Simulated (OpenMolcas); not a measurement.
# Pt⁶⁺ among point charges: CASSCF and CASPT2 levels and susceptibility

Aim: the splitting of the states of Pt⁶⁺ in the field of 4 point charges, its lowest levels with spin-orbit coupling and its magnetic susceptibility.

The numbers are computed with OpenMolcas 26.06 (state-averaged CASSCF and CASPT2, spin-orbit coupling by RASSI with atomic mean-field integrals), except any that are marked as measured or tabulated.

### 1 The system

| Item | Value |
| --- | --- |
| Species | Pt⁶⁺ (platinum, Z = 78, 72 electrons) |
| Basis | ANO-RCC-VTZP [8s7p5d3f1g], 84 functions |
| Scalar Hamiltonian | DKH2, point nucleus |
| Inactive shells | 1s 2s 2p 3s 3p 3d 4s 4p 4d 4f 5s 5p |
| Active space | 4 electrons in 5 orbitals (5d) |
| Some configurations of this space | 5d⁴ |
| Orbitals | optimised for each spin and parity, averaged over all roots |

Outer shells as boxes (Hund's rule):

5d4
```
5d [↑ ][↑ ][↑ ][↑ ][  ]
```

The ion sits among 4 point charges of -1.3 e arranged as a tetrahedron (Td), 2.18 Å from the ion.

Each step is its own input file, run in one work folder so that later steps find the files of earlier ones. Labels, J, g values, rates, χT and fits are worked out afterwards by a script from the matrices that RASSI stores.

### 2 Basis and integrals

Input file a.inp:

```
&GATEWAY
Coord
1

Pt 0.0 0.0 0.0
Basis=ANO-RCC-VTZP
Group=NoSym
NoMove
AngMom=0.0 0.0 0.0
AMFI
XField
4 Angstrom 0
1.258624 1.258624 1.258624 -1.300000
1.258624 -1.258624 -1.258624 -1.300000
-1.258624 1.258624 -1.258624 -1.300000
-1.258624 -1.258624 1.258624 -1.300000
&SEWARD
```

Started as:

```sh
OMP_NUM_THREADS=1 MOLCAS_MEM=1689 MOLCAS_PROJECT=a pymolcas a.inp > a.log
```

What it wrote:

```text
Basis set label: PT.ANO-RCC...8S7P5D3F1G.

      Electronic valence basis set:
      ------------------
      Associated Effective Charge  78.000000 au
      Associated Actual Charge     78.000000 au
      Nuclear Model: Point charge

      Shell  nPrim  nBasis  Cartesian Spherical Contaminant
         s      24       8        X
         p      21       7        X
         d      15       5                 X
         f      11       3                 X
         g       4       1                 X
                  Relativistic Douglas-Kroll-Hess integrals:
                    - DKH order of Hamiltonian: 2
                    - DKH order of Properties : 0
                  Atomic mean-field integrals
```

### 3 CASSCF: quintets, 5 roots

Input file a.inp:

```
&RASSCF
FileOrb=start.orb
Symmetry=1
Spin=5
nActEl=4 0 0
Inactive=34
Ras2=5
CIRoot=5 5 1
SDav=5
CIMx=300
Iter=120 100
PrWF=0.3
OrbListing=Nothing
MaxOrb=0
>>> COPY $Project.JobIph JOB001
```

start.orb holds the contracted functions of the basis, ordered by shell, or the orbitals of the step before.

What it wrote, shortened:

```text
[...]
      Number of active orbitals                  5
[...]
      Spin quantum number                      2.0
[...]
      Active orbitals                            5
[...]
      Number of CSFs                             5
      Number of root(s) required                 5
[...]
      Convergence after  8 iterations
[...]
      Natural orbitals and occupation numbers for root  1
      sym 1:   1.000000   1.000000   1.000000   0.000000   1.000000
      Natural orbitals and occupation numbers for root  2
      sym 1:   1.000000   1.000000   1.000000   1.000000   0.000000
      Natural orbitals and occupation numbers for root  3
      sym 1:   0.000000   1.000000   1.000000   1.000000   1.000000
::    RASSCF root number  1 Total energy: -18395.09163425
::    RASSCF root number  2 Total energy: -18395.09163425
::    RASSCF root number  3 Total energy: -18395.09163425
::    RASSCF root number  4 Total energy: -18395.08650488
::    RASSCF root number  5 Total energy: -18395.08650488
```

### 4 CASSCF: triplets, 45 roots

Input file a.inp:

```
&RASSCF
FileOrb=start.orb
Symmetry=1
Spin=3
nActEl=4 0 0
Inactive=34
Ras2=5
CIRoot=45 45 1
SDav=45
CIMx=300
Iter=120 100
PrWF=0.3
OrbListing=Nothing
MaxOrb=0
>>> COPY $Project.JobIph JOB002
```

What it wrote, shortened:

```text
[...]
      Number of active orbitals                  5
[...]
      Spin quantum number                      1.0
[...]
      Active orbitals                            5
[...]
      Number of CSFs                            45
      Number of root(s) required                45
[...]
      Convergence after  7 iterations
[...]
      Natural orbitals and occupation numbers for root  1
      sym 1:   1.093900   0.635705   1.318510   0.506742   0.445143
      Natural orbitals and occupation numbers for root  2
      sym 1:   1.303628   0.446847   1.109634   0.516317   0.623574
      Natural orbitals and occupation numbers for root  3
      sym 1:   1.224354   0.579121   1.190610   0.445924   0.559991
::    RASSCF root number  1 Total energy: -18394.99829408
::    RASSCF root number  2 Total energy: -18394.99829408
::    RASSCF root number  3 Total energy: -18394.99829408
[...]
::    RASSCF root number 27 Total energy: -18394.96947845
::    RASSCF root number 28 Total energy: -18394.96947845
::    RASSCF root number 29 Total energy: -18394.96947845
::    RASSCF root number 30 Total energy: -18394.96913110
```

### 5 Reference wave functions, singlets, 50 roots

Input file a.inp:

```
&RASSCF
FileOrb=start.orb
Symmetry=1
Spin=1
nActEl=4 0 0
Inactive=34
Ras2=5
CIRoot=50 50 1
SDav=50
CIMx=300
Iter=120 100
PrWF=0.3
OrbListing=Nothing
MaxOrb=0
>>> COPY $Project.JobIph JOB003
```

Started as:

```sh
OMP_NUM_THREADS=1 MOLCAS_MEM=1689 MOLCAS_PROJECT=a pymolcas a.inp > a.log
```

What it wrote, shortened:

```text
[...]
      Number of active orbitals                  5
[...]
      Spin quantum number                      0.0
[...]
      Active orbitals                            5
[...]
      Number of CSFs                            50
      Number of root(s) required                50
[...]
      Convergence after  7 iterations
[...]
      Natural orbitals and occupation numbers for root  1
      sym 1:   0.237940   1.643091   1.643091   0.237940   0.237940
      Natural orbitals and occupation numbers for root  2
      sym 1:   0.955391   1.016330   1.627336   0.219596   0.181348
      Natural orbitals and occupation numbers for root  3
      sym 1:   0.213492   1.629851   1.013739   0.958016   0.184902
::    RASSCF root number  1 Total energy: -18394.95429344
::    RASSCF root number  2 Total energy: -18394.95197678
::    RASSCF root number  3 Total energy: -18394.95197678
[...]
::    RASSCF root number 27 Total energy: -18394.90162496
::    RASSCF root number 28 Total energy: -18394.90162496
::    RASSCF root number 29 Total energy: -18394.88034016
::    RASSCF root number 30 Total energy: -18394.87948892
```

### 6 RASSI: spin-orbit coupling between the states

Input file a.inp:

```
&RASSI
NrOfJobIphs=3 5 45 50
1 2 3 4 5
1 2 3 4 5 6 7 8 9 10 11 12 13 14 15 16 17 18 19 20 21 22 23 24 25 26 27
28 29 30 31 32 33 34 35 36 37 38 39 40 41 42 43 44 45
1 2 3 4 5 6 7 8 9 10 11 12 13 14 15 16 17 18 19 20 21 22 23 24 25 26 27
28 29 30 31 32 33 34 35 36 37 38 39 40 41 42 43 44 45 46 47 48 49 50
IphNames
JOB001
JOB002
JOB003
EJob
SpinOrbit
DIPRint=1.0
SOCoupling=1000.0
Subsets=2
Property=9
'ANGMOM' 1 'ANGMOM' 2 'ANGMOM' 3 'MLTPL  1' 1 'MLTPL  1' 2 'MLTPL  1' 3
'AMFI' 1 'AMFI' 2 'AMFI' 3
SOProperty=3
'ANGMOM' 1 'ANGMOM' 2 'ANGMOM' 3
```

Started as:

```sh
OMP_NUM_THREADS=1 MOLCAS_MEM=1689 MOLCAS_PROJECT=a pymolcas a.inp > a.log
```

What it wrote, shortened:

```text
SPIN-FREE ENERGIES:
  (Shifted by EMIN (a.u.) =     -18395.0916342490)
 SF State       Relative EMIN(au)   Rel lowest level(eV)    D:o, cm**(-1)      L_eff
     1             0.0000000000        0.0000000000              0.0000         2.0
     2             0.0000000000        0.0000000000              0.0000         2.0
     3             0.0000000000        0.0000000000              0.0000         2.0
     4             0.0051293710        0.1395772968           1125.7668         2.0
     5             0.0051293710        0.1395772968           1125.7668         2.0
     6             0.0933401693        2.5399154002          20485.7993         4.9
     7             0.0933401693        2.5399154002          20485.7993         4.9
     8             0.0933401693        2.5399154002          20485.7993         4.9
     9             0.0949930452        2.5848924424          20848.5636         5.0
    10             0.0949930452        2.5848924424          20848.5636         5.0
[...]
Eigenvalues of complex Hamiltonian:
   -----------------------------------
  (Shifted by EMIN (a.u.) =     -18395.0916342490)
 SO State       Relative EMIN(au)   Rel lowest level(eV)    D:o, cm**(-1)     J-value
     1            -0.0944798192        0.0000000000              0.0000         0.0
     2            -0.0627960594        0.8621590270           6953.7815         0.8
     3            -0.0627960594        0.8621590270           6953.7815         0.8
     4            -0.0627960594        0.8621590270           6953.7815         0.7
     5            -0.0370404189        1.5630057085          12606.4912         1.4
     6            -0.0370404189        1.5630057085          12606.4912         1.8
     7            -0.0370404189        1.5630057084          12606.4912         1.5
     8            -0.0353901166        1.6079127230          12968.6907         2.0
     9            -0.0353901166        1.6079127230          12968.6907         1.0
    10            -0.0177437614        2.0880945100          16841.6180         2.4
    11            -0.0177437614        2.0880945100          16841.6180         2.1
[...]
```

Time for these steps: 49 s (1 thread of Intel Xeon Platinum 8375C at 2.90GHz (Ice Lake), shared host).

States without spin-orbit coupling:

```tsv
state	degeneracy	E (cm-1)	free-ion L (%)
5T2	3	0	D (100)
5E	2	1126	D (100)
3T1	3	20486	H (95)
3T2	3	20849	H (98)
3T1	3	21532	H (90)
3E	2	21662	H (99)
3T1	3	23639	P (69)
3T2	3	24377	F (88)
3T1	3	24625	F (65)
3A2	1	24786	F (100)
3T2	3	25728	G (90)
3E	2	26344	G (99)
3T1	3	26810	G (89)
3A1	1	26886	G (100)
1A1	1	30143	I (80)
1T1	3	30651	I (90)
1T2	3	31142	I (99)
1A2	1	32055	I (100)
1E	2	32161	I (86)
1T2	3	32225	I (97)
3T2	3	33004	D (100)
1A1	1	33045	G (78)
1T1	3	33397	G (89)
3E	2	33582	D (100)
```

With spin-orbit coupling:

```csv
E (cm-1),Degeneracy,Label,2S+1
0.0,1,A1,5
6954,3,T1,5
12606,3,T2,5
12969,2,E,5
16842,3,T1,5
17199,3,T2,5
17648,1,A2,5
19588,3,T2,5
19635,2,E,5
19669,3,T1,5
19674,1,A1,5
27851,1,A1,3
29650,3,T1,3
29706,2,E,3
29893,1,A1,3
30007,3,T2,3
34549,1,A2,3
35128,3,T2,3
35525,3,T1,3
36431,3,T2,3
36608,2,E,3
36843,3,T1,3
37265,3,T1,3
37299,3,T2,3
```

The table of states holds 24 of 43 computed; the rest, higher up, is left out.

Powder χT (cm³ K/mol): 0.00 at 2 K, 0.00 at 5 K, 0.00 at 10 K, 0.00 at 20 K, 0.01 at 50 K, 0.01 at 100 K, 0.02 at 150 K, 0.02 at 200 K, 0.03 at 250 K, 0.03 at 300 K.

A ligand-field fit to the states below 45000 cm-1 gives 10Dq = -1129 cm-1, B = 999 cm-1 and C = 4191 cm-1 (C/B = 4.19), with a deviation of 16 cm-1.

(Part 1 of 2 ends here.)
